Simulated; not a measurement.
# Se: a listed cell, distorted in several ways

How do energy, forces, pressure and gap of Se change under further strains and shifts, distortions that keep the symmetry, other functionals? Each case is one self-consistent run.

Program: an electronic-structure code. Level of theory: DFT PBEsol, scalar-relativistic, plane waves, PAW. These are calculated values, not measurements.

## 1. The starting structure

Symmetry: Im-3m, No. 229, cubic system. The conventional cell has a = 3.407 Å, b = 3.407 Å, c = 3.407 Å, α = 90.00°, β = 90.00°, γ = 90.00°. Se (site symmetry m-3m) is surrounded by 8 Se at 2.95 Å.

As a file:

```cif
data_structure
_symmetry_space_group_name_H-M 'P 1'
_symmetry_Int_Tables_number 1
_cell_length_a 2.9505
_cell_length_b 2.9505
_cell_length_c 2.9505
_cell_angle_alpha 109.471
_cell_angle_beta 109.471
_cell_angle_gamma 109.471
_cell_volume 19.77
loop_
_atom_site_label
_atom_site_type_symbol
_atom_site_fract_x
_atom_site_fract_y
_atom_site_fract_z
_atom_site_occupancy
Se1 Se 0.00000 0.00000 0.00000 1
```

The structure comes from the Materials Project (structure only).

## 2. A change within a subgroup

The change: strain xx, yy, zz, yz, xz, xy = -2.8, -2.8, -2.8, +6.0, +6.0, +6.0 %.

Contents of input.yaml:

```yaml
crystal:
  lattice:
    - [-1.4515937372, 1.656007571, 1.656007571]
    - [1.656007571, -1.4515937372, 1.656007571]
    - [1.656007571, 1.656007571, -1.4515937372]
  atoms:
    - { symbol: Se, position: [0.0, 0.0, 0.0] }
basis:
  ecutwfc: 420
kpoints:
  mp_grid: { grid: [15, 15, 15] }
hamiltonian:
  xc: pbesol
scf:
  occupations: { method: gaussian, width: 0.1 }
output:
  forces: true
  stress: true
  eigenvalues: true
  populations: true
```

Command:

```bash
> dft run input.yaml --threads 1 --pin off --max-ram 1331MiB --backend cpu --events-out ev --progress --plain --runs-dir out
```

The program printed, shortened:

```text
Warning: RAYON_NUM_THREADS=1 ignored (pool sized by the plan → 1); use --threads N
[...]
Pseudopotentials: kind: paw
Pseudopotential: Se, paw, valence charge 16, recommended cutoff 420 eV (normal), Se.paw
Functional definition: PBEsol
[...]
Crystal: 1 atoms, lattice volume = 17.966 Å³
Basis set: ecut = 420 eV, 363 PW (Γ), exchange–correlation on 40×40×40 points (8 copies of the dense FFT grid, shifted against one another)
Bands: 12, of which v1, the nominal top of the filled ones, is band 8 counted from 1 (7 counted from 0)
Symmetry: 12 space group operations
Space group: R-3m (ITA 166), of the structure as read, at distance tolerance 2.6e-5 Å
k-points: 344 of 3375
[...]
SCF iter   1: F=—  HF=-5423.827798 eV  |F-HF|=—  |Δ(HF+E_count)|=         —  Δρ=2.76e-3  dr2=9.04e-4  ethr=1.77e-3  ⟨swp⟩=5.3  Hψ=24455  notcnv=0
[...]
SCF iter   6: F=-5423.827395 eV  HF=-5423.827395 eV  |F-HF|=1.52e-9  |Δ(HF+E_count)|=   2.53e-8  Δρ=2.79e-6  dr2=1.18e-9  ethr=1.70e-10  ⟨swp⟩=2.6  Hψ=15290  notcnv=0
[...]
SCF converged after 6 iterations
Free energy (F): -5423.827395 eV
[...]
E sigma→0 (E₀):  -5423.825909 eV
Entropy (-TS):   -0.002972 eV (-2.972 meV/atom)
Fermi energy:    13.363284 eV
[...]
--- Forces (eV/Å), atoms counted from 1 ---
  atom   1  Se     0.00000000     0.00000000    -0.00000000
[...]
--- Stress (GPa, compression-positive) ---
        8.555188       5.027212       5.027212
        5.027212       8.555188       5.027212
        5.027212       5.027212       8.555188
  P = ⅓ Tr σ = 8.5552 GPa (85.552 kbar)
--- Band table (eV; the first three rows and the last of 344) ---
  k-point 0: bands = ["-35.2961", "-35.2961", "-35.2139", "-35.2139", "-35.1836", "-4.0567", "15.6540", "17.3584", "17.3584", "24.2612", "24.2612", "24.5866"]
[...]
--- Löwdin populations: 1 site ---
  site symbol       q [e]
     0     Se     15.9353
  spilling = 0.004046 (of n_electrons = 16.000000)
```

Wall time 10 s (1 thread of an x86-64 CPU, shared host); peak memory 0.36 GiB.

Site by site:

| atom | Löwdin electrons |
| --- | --- |
| Se1 | 15.94 |

## 3. Changed: ecutrho_ratio 8, xc lda, occupations.method cold, occupations.width 0.005

input.yaml: that of step 2 with these lines changed.

```diff
@@ -9,2 +9,3 @@
   ecutwfc: 420
+  ecutrho_ratio: 8
 kpoints:
@@ -12,9 +13,8 @@
 hamiltonian:
-  xc: pbesol
+  xc: lda
 scf:
-  occupations: { method: gaussian, width: 0.1 }
+  occupations: { method: cold, width: 0.005 }
 output:
   forces: true
+  eigenvalues: true
   stress: true
-  eigenvalues: true
-  populations: true
```

Command:

```bash
> dft run input.yaml --threads 1 --pin off --max-ram 1331MiB --backend cpu --events-out ev --progress --plain --runs-dir out
```

The program printed, shortened:

```text
Warning: RAYON_NUM_THREADS=1 ignored (pool sized by the plan → 1); use --threads N
[...]
Pseudopotentials: kind: paw
Pseudopotential: Se, paw, valence charge 16, recommended cutoff 420 eV (normal), Se.paw
Functional definition: SPW92
[...]
Crystal: 1 atoms, lattice volume = 17.966 Å³
Basis set: ecut = 420 eV, 363 PW (Γ)
Bands: 12, of which v1, the nominal top of the filled ones, is band 8 counted from 1 (7 counted from 0)
Symmetry: 12 space group operations
Space group: R-3m (ITA 166), of the structure as read, at distance tolerance 2.6e-5 Å
k-points: 344 of 3375
[...]
SCF iter   1: F=—  HF=-5382.909924 eV  |F-HF|=—  |Δ(HF+E_count)|=         —  Δρ=5.32e-3  dr2=2.41e-3  ethr=1.77e-3  ⟨swp⟩=5.9  Hψ=25433  notcnv=0
[...]
SCF iter   5: F=-5382.908752 eV  HF=-5382.908752 eV  |F-HF|=1.96e-8  |Δ(HF+E_count)|=   4.21e-7  S|Δr|=    0.00e0  Δρ=2.32e-5  dr2=4.71e-8  ethr=6.25e-10  ⟨swp⟩=5.4  Hψ=18191  notcnv=0
[...]
Free energy (F): -5382.908752 eV
[...]
E sigma→0 (E₀):  -5382.908750 eV
Entropy (-TS):   -0.000006 eV (-0.006 meV/atom)
Fermi energy:    13.172116 eV
Step filling:    the computed levels leave a gap of 0.0033 eV = 0.7 smearing widths at the electron count; against every level under it full and every level over it empty, smearing changes F+E_penalty+E_count by -6.28e-4 meV and its σ→0 estimate by +1.42e-3 meV
[...]
--- Forces (eV/Å), atoms counted from 1 ---
  atom   1  Se     0.00000000     0.00000000     0.00000000
[...]
--- Stress (GPa, compression-positive) ---
        6.733727       5.036588       5.036588
        5.036588       6.733727       5.036588
        5.036588       5.036588       6.733727
  P = ⅓ Tr σ = 6.7337 GPa (67.337 kbar)
--- Band table (eV; the first three rows and the last of 344) ---
  k-point 0: bands = ["-35.5663", "-35.5663", "-35.4855", "-35.4855", "-35.4557", "-4.2381", "15.4396", "17.1195", "17.1195", "24.1619", "24.1619", "24.3962"]
[...]
```

Run time: 8.4 s. Hardware: 1 thread of an x86-64 CPU, shared host; peak memory 0.37 GiB.

| run | ending | energy change | pressure (GPa) | gap (eV) | force (eV/Å) | cycles | time |
| --- | --- | --- | --- | --- | --- | --- | --- |
| step 2 | converged | - | 8.6 | 0.00 | 0.00 | 6 | 10 s |
| variant | converged | not comparable | 6.7 | 0.00 | 0.00 | 5 | 8.4 s |

Total energies don't compare across a change of functional; the pressure goes from 8.6 to 6.7 GPa. The numerical grids and smearing changed too.

## 4. A distortion that keeps the symmetry

The change: strain xx, yy, zz, yz, xz, xy = +2.7, +2.7, +2.7, +0.0, +0.0, +0.0 %.

Contents of input.yaml:

```yaml
crystal:
  lattice:
    - [-1.7494757965, 1.7494757965, 1.7494757965]
    - [1.7494757965, -1.7494757965, 1.7494757965]
    - [1.7494757965, 1.7494757965, -1.7494757965]
  atoms:
    - { symbol: Se, position: [0.0, 0.0, 0.0] }
basis:
  ecutwfc: 420
kpoints:
  mp_grid: { grid: [18, 18, 18] }
hamiltonian:
  xc: pbesol
scf:
  occupations: { method: gaussian, width: 0.1 }
output:
  forces: true
  stress: true
  eigenvalues: true
```

Command:

```bash
> dft run input.yaml --threads 1 --pin off --max-ram 1331MiB --backend cpu --events-out ev --progress --plain --runs-dir out
```

The program printed, shortened:

```text
Warning: RAYON_NUM_THREADS=1 ignored (pool sized by the plan → 1); use --threads N
[...]
Pseudopotentials: kind: paw
Pseudopotential: Se, paw, valence charge 16, recommended cutoff 420 eV (normal), Se.paw
Functional definition: PBEsol
[...]
Crystal: 1 atoms, lattice volume = 21.418 Å³
Basis set: ecut = 420 eV, 429 PW (Γ), exchange–correlation on 48×48×48 points (8 copies of the dense FFT grid, shifted against one another)
Bands: 12, of which v1, the nominal top of the filled ones, is band 8 counted from 1 (7 counted from 0)
Symmetry: 48 space group operations
Space group: Im-3m (ITA 229), of the structure as read, at distance tolerance 2.8e-5 Å
k-points: 195 of 5832
[...]
SCF iter   1: F=—  HF=-5423.697626 eV  |F-HF|=—  |Δ(HF+E_count)|=         —  Δρ=1.57e-3  dr2=3.19e-4  ethr=1.77e-3  ⟨swp⟩=5.1  Hψ=13826  notcnv=0
[...]
SCF iter   6: F=-5423.697498 eV  HF=-5423.697498 eV  |F-HF|=1.70e-10  |Δ(HF+E_count)|=   3.92e-8  Δρ=3.50e-6  dr2=2.06e-9  ethr=5.44e-10  ⟨swp⟩=2.4  Hψ=8859  notcnv=0
[...]
SCF converged after 6 iterations
Free energy (F): -5423.697498 eV
[...]
E sigma→0 (E₀):  -5423.695926 eV
Entropy (-TS):   -0.003144 eV (-3.144 meV/atom)
Fermi energy:    10.173286 eV
[...]
--- Forces (eV/Å), atoms counted from 1 ---
  atom   1  Se     0.00000000     0.00000000    -0.00000000
[...]
--- Stress (GPa, compression-positive) ---
       -7.193532      -0.000000      -0.000000
       -0.000000      -7.193532      -0.000000
       -0.000000       0.000000      -7.193532
  P = ⅓ Tr σ = -7.1935 GPa (-71.935 kbar)
--- Band table (eV; the first three rows and the last of 195) ---
  k-point 0: bands = ["-38.2493", "-38.2493", "-38.2493", "-38.2434", "-38.2434", "-5.5536", "12.8476", "12.8476", "12.8476", "20.4630", "22.4954", "22.4954"]
[...]
```

Wall time 6.1 s (1 thread of an x86-64 CPU, shared host); peak memory 0.35 GiB.

## 5. A distortion of lower symmetry

Against the listed cell: strain xx, yy, zz, yz, xz, xy = -3.5, -3.5, -3.5, +2.0, -2.0, +2.0 %.

Contents of input.yaml:

```yaml
crystal:
  lattice:
    - [-1.6439301203, 1.6439301203, 1.7120680649]
    - [1.5757921757, -1.5757921757, 1.5757921757]
    - [1.7120680649, 1.6439301203, -1.6439301203]
  atoms:
    - { symbol: Se, position: [0.0, 0.0, 0.0] }
basis:
  ecutwfc: 420
kpoints:
  mp_grid: { grid: [18, 18, 18] }
hamiltonian:
  xc: pbesol
scf:
  occupations: { method: gaussian, width: 0.1 }
output:
  forces: true
  stress: true
  eigenvalues: true
```

Command:

```bash
> dft run input.yaml --threads 1 --pin off --max-ram 1331MiB --backend cpu --events-out ev --progress --plain --runs-dir out
```

The program printed, shortened:

```text
Warning: RAYON_NUM_THREADS=1 ignored (pool sized by the plan → 1); use --threads N
[...]
Pseudopotentials: kind: paw
Pseudopotential: Se, paw, valence charge 16, recommended cutoff 420 eV (normal), Se.paw
Functional definition: PBEsol
[...]
Crystal: 1 atoms, lattice volume = 17.748 Å³
Basis set: ecut = 420 eV, 345 PW (Γ), exchange–correlation on 40×40×40 points (8 copies of the dense FFT grid, shifted against one another)
Bands: 12, of which v1, the nominal top of the filled ones, is band 8 counted from 1 (7 counted from 0)
Symmetry: 12 space group operations
Space group: R-3m (ITA 166), of the structure as read, at distance tolerance 2.6e-5 Å
k-points: 580 of 5832
[...]
SCF iter   1: F=—  HF=-5423.714633 eV  |F-HF|=—  |Δ(HF+E_count)|=         —  Δρ=2.11e-3  dr2=4.11e-4  ethr=1.77e-3  ⟨swp⟩=5.3  Hψ=41158  notcnv=0
[...]
SCF iter   6: F=-5423.714488 eV  HF=-5423.714488 eV  |F-HF|=3.82e-11  |Δ(HF+E_count)|=   2.03e-9  Δρ=4.29e-7  dr2=3.13e-11  ethr=3.96e-11  ⟨swp⟩=2.2  Hψ=23928  notcnv=0
[...]
SCF converged after 6 iterations
Free energy (F): -5423.714488 eV
[...]
E sigma→0 (E₀):  -5423.713043 eV
Entropy (-TS):   -0.002889 eV (-2.889 meV/atom)
Fermi energy:    13.597791 eV
[...]
--- Forces (eV/Å), atoms counted from 1 ---
  atom   1  Se    -0.00000000     0.00000000     0.00000000
[...]
--- Stress (GPa, compression-positive) ---
        8.924327      -0.435906       0.435906
       -0.435906       8.924327      -0.435906
        0.435906      -0.435906       8.924327
  P = ⅓ Tr σ = 8.9243 GPa (89.243 kbar)
--- Band table (eV; the first three rows and the last of 580) ---
  k-point 0: bands = ["-35.0454", "-35.0198", "-35.0198", "-35.0034", "-35.0034", "-3.8508", "16.9294", "16.9294", "18.1128", "25.1979", "26.4798", "26.4798"]
[...]
```

It took 13 s on 1 thread of an x86-64 CPU, shared host; peak memory 0.42 GiB.

(Part 1 of 2 ends here.)
